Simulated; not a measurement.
# CuN₂H₅ (singlet): from a generated start to a stationary point

Aim: relax a generated start of CuN₂H₅ (singlet) and see which bonds hold.

Computed with an electronic-structure code, Gaussian basis. Level: RKS PBE0/def2-SVP.

## 1. The starting structure

8 atoms, charge 0, spin multiplicity 1.

Atoms are counted from 1 here; the program's logs count them from 0.

Bond lengths: N1–Cu2 1.781 Å, N1–H4 1.011 Å, N1–H5 1.011 Å, Cu2–N3 1.875 Å, N3–H6 1.018 Å, N3–H7 1.018 Å, N3–H8 1.018 Å. Angles: Cu2–N1–H4 119.6°, Cu2–N1–H5 119.3°, H4–N1–H5 106.7°, N1–Cu2–N3 176.0°, Cu2–N3–H6 108.1°, Cu2–N3–H7 109.2°, Cu2–N3–H8 108.8°, H6–N3–H7 110.2°, H6–N3–H8 110.2°, H7–N3–H8 110.3°.

The start is a generated structure. Sticks and bond lists go by distance. 

## 2. Relaxation

Input file in.yaml:

```yaml
crystal:
  periodic: [false, false, false]
  atoms:
    - {symbol: N, position_ang: [-0.245220, 1.458420, -1.414670]}
    - {symbol: Cu, position_ang: [-0.024760, 0.185820, -0.187680]}
    - {symbol: N, position_ang: [0.312380, -1.194200, 1.036670]}
    - {symbol: H, position_ang: [-1.052900, 1.432080, -2.021620]}
    - {symbol: H, position_ang: [-0.109680, 2.425820, -1.154070]}
    - {symbol: H, position_ang: [1.155580, -1.681130, 0.739700]}
    - {symbol: H, position_ang: [0.445170, -0.794590, 1.963140]}
    - {symbol: H, position_ang: [-0.480570, -1.832230, 1.038530]}
basis:
  gaussian: {orbitals: def2-SVP}
hamiltonian: {xc: pbe0}
relax: {f_tol: 0.01, max_steps: 150}
```

On the command line:

```
dft run in.yaml --threads 1 --pin off --events-out ev --progress --plain --max-ram 24576MiB --backend cuda --devices 0, --max-vram 18GiB
```

The log of the run:

```text
Functional definition: PBE0
  name "PBE0"
  cite "Adamo & Barone, J. Chem. Phys. 110, 6158 (1999) doi:10.1063/1.478522"
  cite "Perdew, Burke & Ernzerhof, Phys. Rev. Lett. 77, 3865 (1996) doi:10.1103/PhysRevLett.77.3865"
  parent pbe
  parameter a = 0.25
  parameter kappa = 0.804
  parameter beta = 0.06672455060314922
  exchange = (1 - a)*pbe_x(kappa = kappa, mu = beta*pi^2/3) + a*exact_x
  correlation = pbe_c(beta = beta)
969 factors; integrals over basis functions are off by at most 3.8e-4 eV
mean field evaluation 1: about -47671.8681 eV, gradient 7.8e1 eV
mean field evaluation 2: about -47588.6369 eV, gradient 2.3e2 eV
mean field evaluation 4: about -47683.3867 eV, gradient 1.6e1 eV
mean field evaluation 8: about -47683.7779 eV, gradient 5.3e-1 eV
mean field evaluation 16: about -47683.8648 eV, gradient 3.6e-5 eV
mean field -47683.86484151 eV, -1752.3497116410 hartree, gradient 3.6e-5 eV, S^2 0.000000; 0 other end points of the search recorded, 0 dependent functions left out
the calculation of the forces begins
reference -47683.86488446 eV, -1752.3497132196 hartree; 24, 24 occupied and 60, 60 virtual orbitals, 969 factors
relax step   1: F+E_penalty+E_count = -47683.86484151 eV  Δ(F+E_penalty+E_count) = +0.000e0 eV  max|allowed force component| = 4.222e-1 eV/Å  Δτ_max = 0.0000 Å  (29 SCF iters, accepted)
these checks for a lower state are left out or cut short: starts, cluster_reference, orbital_swaps, neighbouring_geometries, increment
969 factors; integrals over basis functions are off by at most 4.0e-4 eV
mean field -47683.91848775 eV, -1752.3516831040 hartree, gradient 2.5e-5 eV, S^2 0.000000; 0 other end points of the search recorded, 0 dependent functions left out
the calculation of the forces begins
reference -47683.91853050 eV, -1752.3516846751 hartree; 24, 24 occupied and 60, 60 virtual orbitals, 969 factors
relax step   2: F+E_penalty+E_count = -47683.91848775 eV  Δ(F+E_penalty+E_count) = -5.365e-2 eV  max|allowed force component| = 3.849e-1 eV/Å  Δτ_max = 0.0412 Å  (33 SCF iters, accepted)
these checks for a lower state are left out or cut short: starts, cluster_reference, orbital_swaps, neighbouring_geometries, increment
969 factors; integrals over basis functions are off by at most 4.5e-4 eV
mean field evaluation 32: about -47683.9569 eV, gradient 7.2e-6 eV
mean field -47683.95688022 eV, -1752.3530940013 hartree, gradient 7.2e-6 eV, S^2 0.000000; 0 other end points of the search recorded, 0 dependent functions left out
the calculation of the forces begins
reference -47683.95692256 eV, -1752.3530955573 hartree; 24, 24 occupied and 60, 60 virtual orbitals, 969 factors
relax step   3: F+E_penalty+E_count = -47683.95688022 eV  Δ(F+E_penalty+E_count) = -3.839e-2 eV  max|allowed force component| = 4.970e-1 eV/Å  Δτ_max = 0.1112 Å  (33 SCF iters, accepted)
these checks for a lower state are left out or cut short: starts, cluster_reference, orbital_swaps, neighbouring_geometries, increment
969 factors; integrals over basis functions are off by at most 4.4e-4 eV
mean field -47683.94895251 eV, -1752.3528026632 hartree, gradient 8.2e-6 eV, S^2 0.000000; 0 other end points of the search recorded, 0 dependent functions left out
the calculation of the forces begins
reference -47683.94899508 eV, -1752.3528042275 hartree; 24, 24 occupied and 60, 60 virtual orbitals, 969 factors
relax step   4: F+E_penalty+E_count = -47683.94895251 eV  Δ(F+E_penalty+E_count) = +7.928e-3 eV  max|allowed force component| = 5.399e-1 eV/Å  Δτ_max = 0.1100 Å  (34 SCF iters, rejected (line search))
these checks for a lower state are left out or cut short: starts, cluster_reference, orbital_swaps, neighbouring_geometries, increment
969 factors; integrals over basis functions are off by at most 4.3e-4 eV
mean field -47683.96519806 eV, -1752.3533996762 hartree, gradient 2.6e-5 eV, S^2 0.000000; 0 other end points of the search recorded, 0 dependent functions left out
the calculation of the forces begins
reference -47683.96524065 eV, -1752.3534012416 hartree; 24, 24 occupied and 60, 60 virtual orbitals, 969 factors
relax step   5: F+E_penalty+E_count = -47683.96519806 eV  Δ(F+E_penalty+E_count) = -8.318e-3 eV  max|allowed force component| = 2.190e-2 eV/Å  Δτ_max = 0.0258 Å  (34 SCF iters, accepted)
these checks for a lower state are left out or cut short: starts, cluster_reference, orbital_swaps, neighbouring_geometries, increment
969 factors; integrals over basis functions are off by at most 4.3e-4 eV
mean field -47683.96530478 eV, -1752.3534035980 hartree, gradient 1.6e-5 eV, S^2 0.000000; 0 other end points of the search recorded, 0 dependent functions left out
the calculation of the forces begins
reference -47683.96534736 eV, -1752.3534051630 hartree; 24, 24 occupied and 60, 60 virtual orbitals, 969 factors
relax step   6: F+E_penalty+E_count = -47683.96530478 eV  Δ(F+E_penalty+E_count) = -1.067e-4 eV  max|allowed force component| = 8.023e-3 eV/Å  Δτ_max = 0.0042 Å  (26 SCF iters, accepted)
969 factors; integrals over basis functions are off by at most 4.3e-4 eV
mean field evaluation 64: about -47683.9653 eV, gradient 6.7e-2 eV
mean field -47683.96530478 eV, -1752.3534035980 hartree, gradient 1.6e-5 eV, S^2 0.000000; 1 other end points of the search recorded, 0 dependent functions left out
the calculation of the forces begins
reference -47683.96534736 eV, -1752.3534051630 hartree; 24, 24 occupied and 60, 60 virtual orbitals, 969 factors
Total energy: -47683.96534736 eV, -1752.3534051630 hartree
Atom 0 at    -0.176111     1.506289    -1.546219 Å, force     0.004624    -0.005396    -0.000291 eV/Å
Atom 1 at     0.001423     0.226191    -0.262215 Å, force    -0.002728     0.002810    -0.001467 eV/Å
Atom 2 at     0.315829    -1.197891     1.035760 Å, force    -0.001417     0.002275    -0.000975 eV/Å
Atom 3 at    -1.103753     1.454378    -1.976013 Å, force    -0.006673    -0.004524    -0.004397 eV/Å
Atom 4 at    -0.162153     2.438927    -1.124484 Å, force     0.003933     0.008023     0.005526 eV/Å
Atom 5 at     1.151879    -1.743443     0.819005 Å, force     0.002381    -0.001190    -0.000955 eV/Å
Atom 6 at     0.438134    -0.829907     1.980375 Å, force     0.001025     0.000148     0.002435 eV/Å
Atom 7 at    -0.465248    -1.854553     1.073792 Å, force    -0.001146    -0.002146     0.000122 eV/Å
Dipole moment:     0.013315    -0.957074     1.091082 e Å
```

Wall time 14 s (1 × NVIDIA H100 80GB HBM3 with 1 thread of AMD EPYC 7R13 (Zen 3), shared host); peak host memory 0.78 GiB.

Along the way: (the energy doesn't fall at every step)

| step | energy from step 1 (eV) | largest force component (eV/Å) |
| --- | --- | --- |
| 1 | 0.0000 | 0.4222 |
| 2 | -0.0536 | 0.3849 |
| 3 | -0.0920 | 0.4970 |
| 4 | -0.0841 | 0.5399 |
| 5 | -0.1004 | 0.0219 |
| 6 | -0.1005 | 0.0080 |

Distances of close pairs at the start and the end, largest changes first:

```csv
bond,before (Å),after (Å),change (Å)
Cu2–N3,1.875,1.952,+0.077
N1–Cu2,1.781,1.822,+0.040
N1–H4,1.011,1.024,+0.013
N1–H5,1.011,1.024,+0.013
N3–H6,1.018,1.022,+0.004
N3–H7,1.018,1.021,+0.003
N3–H8,1.018,1.021,+0.003
```

Mulliken charges at the end point, from the report:

| atom | value (e) |
| --- | --- |
| N1 | -0.49 |
| Cu2 | 0.10 |
| N3 | -0.23 |
| H4 | 0.08 |
| H5 | 0.08 |
| H6 | 0.16 |
| H7 | 0.15 |
| H8 | 0.15 |

At the end: Bond lengths: N1–Cu2 1.822 Å, N1–H4 1.024 Å, N1–H5 1.024 Å, Cu2–N3 1.952 Å, N3–H6 1.022 Å, N3–H7 1.021 Å, N3–H8 1.021 Å. Angles: Cu2–N1–H4 110.4°, Cu2–N1–H5 110.4°, H4–N1–H5 103.4°, N1–Cu2–N3 175.4°, Cu2–N3–H6 112.4°, Cu2–N3–H7 111.8°, Cu2–N3–H8 111.8°, H6–N3–H7 106.9°, H6–N3–H8 106.9°, H7–N3–H8 106.8°.

## 3. Summary of results

```
                  quantity           value
                     steps               6
             energy gained        0.100 eV
shift from the start (rms)         0.083 Å
              total energy  -47683.9653 eV
             dipole moment          6.97 D
```

**Reading.** The bonds of the start are those of the end. Cu2–N3 went from 1.875 to 1.952 Å. No vibrations were run, so this is a stationary point, not a proven minimum, and this spin need not be the ground state's.
